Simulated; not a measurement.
**AlBGeH4: inputs that go wrong**

3 inputs were typed for AlBGeH4. Each is run as it stands; the log then has to tell whether the result can be used.

Computed with an electronic-structure code, Gaussian basis. Level: the settings change from run to run.

**1. The molecule**

The structure was relaxed beforehand with PBE0-D4 in a triple-zeta def2 set.

SMILES `[BH]1[AlH][GeH2]1`, 7 atoms, charge 0, spin multiplicity 1.

Atoms are counted from 1 here; the program's logs count them from 0.

Bond lengths: B1–Al2 1.999 Å, B1–Ge3 1.920 Å, B1–H4 1.185 Å, Al2–Ge3 2.491 Å, Al2–H5 1.580 Å, Ge3–H6 1.535 Å, Ge3–H7 1.658 Å. Angles: Al2–B1–Ge3 78.9°, Al2–B1–H4 149.6°, Ge3–B1–H4 131.5°, B1–Al2–Ge3 49.1°, B1–Al2–H5 168.5°, Ge3–Al2–H5 142.3°, B1–Ge3–Al2 52.0°, B1–Ge3–H6 160.0°, B1–Ge3–H7 100.1°, Al2–Ge3–H6 148.1°, Al2–Ge3–H7 48.1°, H6–Ge3–H7 99.9°.

**2. Try 1**

in.yaml

```yaml
crystal:
  periodic: [false, false, false]
  atoms:
    - {symbol: B, position_ang: [-1.211160, -0.446663, -0.363151]}
    - {symbol: Al, position_ang: [0.514383, 0.058789, -1.236553]}
    - {symbol: Ge, position_ang: [-0.150554, 0.032689, 1.163565]}
    - {symbol: H, position_ang: [-2.329094, -0.827834, -0.454529]}
    - {symbol: H, position_ang: [1.727267, 0.385924, -2.194659]}
    - {symbol: H, position_ang: [0.241179, 0.283334, 2.626935]}
    - {symbol: H, position_ang: [1.269277, 0.445760, 0.412595]}
basis:
  gaussian: {orbitals: STO-3G, fitting: {mean_field: cc-pVTZ-jkfit}, final_grid: {core_spheres: 20, valence_spheres: 16, degree: 47}}
hamiltonian: {xc: {name: HF}}
correlation: {method: mp2, frozen_orbitals: {B: 9}}
accuracy: high
output: {forces: true}
```

The run is started by

```sh
> dft run in.yaml --threads 2 --pin off --events-out ev --progress --plain --max-ram 4352MiB
```

Standard output:

```text
Functional definition: HF
  name "HF"
  cite "Fock, Z. Phys. 61, 126 (1930) doi:10.1007/BF01340294"
  parent pbe
  exchange = exact_x
  correlation = 0
Error: "frozen_orbitals" has no count for Al
```

It took 0.05 s on 2 threads of Arm Neoverse V2, shared host.

Diagnosis: Refused before any calculation. Frozen orbitals are typed for one element alone, and the program wants a count for each. To mend it, leave frozen_orbitals out, or give every element a count that its core really has.

**3. Try 2**

in.yaml

```yaml
crystal:
  periodic: [false, false, false]
  atoms:
    - {symbol: B, position_ang: [-2.557970, -0.943352, -0.766975]}
    - {symbol: Al, position_ang: [1.086378, 0.124163, -2.611600]}
    - {symbol: Ge, position_ang: [-0.317970, 0.069039, 2.457449]}
    - {symbol: H, position_ang: [-4.919046, -1.748385, -0.959966]}
    - {symbol: H, position_ang: [3.647988, 0.815072, -4.635119]}
    - {symbol: H, position_ang: [0.509371, 0.598401, 5.548086]}
    - {symbol: H, position_ang: [2.680713, 0.941445, 0.871400]}
basis:
  gaussian: {orbitals: def2-mTZVPP}
hamiltonian: {xc: {name: PBEsol}, dispersion: d3bj}
```

Launched as before.

Standard output, cut to the lines that bear on the results:

```text
Functional definition: PBEsol
  name "PBEsol"
  cite "Perdew et al., Phys. Rev. Lett. 100, 136406 (2008) doi:10.1103/PhysRevLett.100.136406"
  cite "Perdew, Burke & Ernzerhof, Phys. Rev. Lett. 77, 3865 (1996) doi:10.1103/PhysRevLett.77.3865"
  parent pbesol
[...]
980 factors; their error is unknown
[...]
mean field -63764.64703016 eV, -2343.3075571284 hartree, gradient 1.4e-5 eV, S^2 0.000000; 12 other end points of the search recorded, 0 dependent functions left out
reference -63764.64708577 eV, -2343.3075591718 hartree; 27, 27 occupied and 70, 70 virtual orbitals, 980 factors
Total energy: -63764.73454057 eV, -2343.3107730767 hartree
```

Run time: 7.5 s. Hardware: 2 threads of Arm Neoverse V2, shared host.

**Diagnosis.** The run converged, but a converged run isn't a right one. The geometry is stretched to more than twice its size. The shortest distance is 2.50 Å (B1–H4), against 1.18 Å in the relaxed molecule. Its energy is no property of the relaxed molecule. To mend it, use the relaxed coordinates.

**4. Try 3**

in.yaml

```yaml
crystal:
  periodic: [false, false, false]
  atoms:
    - {symbol: B, position_ang: [-1.211160, -0.446663, -0.363151]}
    - {symbol: Al, position_ang: [0.514383, 0.058789, -1.236553]}
    - {symbol: Ge, position_ang: [-0.150554, 0.032689, 1.163565]}
    - {symbol: H, position_ang: [-2.329094, -0.827834, -0.454529]}
    - {symbol: H, position_ang: [1.727267, 0.385924, -2.194659]}
    - {symbol: H, position_ang: [0.241179, 0.283334, 2.626935]}
    - {symbol: H, position_ang: [1.269277, 0.445760, 0.412595]}
basis:
  gaussian: {orbitals: STO-3G}
magnetization: {spin_polarized: true, initial_magnetization: 2}
hamiltonian: {xc: {name: CCSD(T)}}
output: {forces: true}
```

Same command.

Standard output:

```text
Error: YAML parse error: error: line 14 column 19: hamiltonian.xc: no functional is named "CCSD(T)"; the names, which are not case-sensitive, are SVWN5, SPW92, PBE, PBE0, PBEsol, revPBE, revPBE0, RPBE, rPW86-PBE, HSE06, wPBEh, LC-wPBE, HISS, HF, BLYP, B3LYP, B3LYP5, BHLYP, CAM-B3LYP, r2SCAN, r2SCANh, r2SCAN0, r2SCAN50, B97, wB97, wB97X, wB97X-V, B97M-V, wB97M-V, B2PLYP, B2GP-PLYP, PBE0-DH, PBE-QIDH
  --> <input>:14:19
   |
12 |   gaussian: {orbitals: STO-3G}
13 | magnetization: {spin_polarized: true, initial_magnetization: 2}
14 | hamiltonian: {xc: {name: CCSD(T)}}
   |                   ^ hamiltonian.xc: no functional is named "CCSD(T)"; the names, which are not case-sensitive, are SVWN5, SPW92, PBE, PBE0, PBEsol, revPBE, revPBE0, RPBE, rPW86-PBE, HSE06, wPBEh, LC-wPBE, HISS, HF, BLYP, B3LYP, B3LYP5, BHLYP, CAM-B3LYP, r2SCAN, r2SCANh, r2SCAN0, r2SCAN50, B97, wB97, wB97X, wB97X-V, B97M-V, wB97M-V, B2PLYP, B2GP-PLYP, PBE0-DH, PBE-QIDH
15 | output: {forces: true}
   |
```

Wall time 0.05 s (2 threads of Arm Neoverse V2, shared host).

**Diagnosis.** The program refused the input. The method's name isn't one that the program takes here. It also asks for charge 0 and multiplicity 3, another species or state than the molecule above. To mend it, set xc to hf, put the coupled-cluster method under correlation, and drop any dispersion key, and set charge and spin to those of the species named.

**5. How the tries ended**

```
try               level      ended                                                                                    cause    time
  1          MP2/STO-3G    refused  frozen orbitals are typed for one element alone, and the program wants a count for each  0.05 s
  2  PBEsol/def2-mTZVPP  converged                                    the geometry is stretched to more than twice its size   7.5 s
  3      CCSD(T)/STO-3G    refused                                  the method's name isn't one that the program takes here  0.05 s
```

**Reading.** 2 refused, 1 converged. A refusal costs next to no computing time. The dangerous case is the input that converges on a wrong geometry, charge, spin, basis or grid: often only a look at the input shows it.
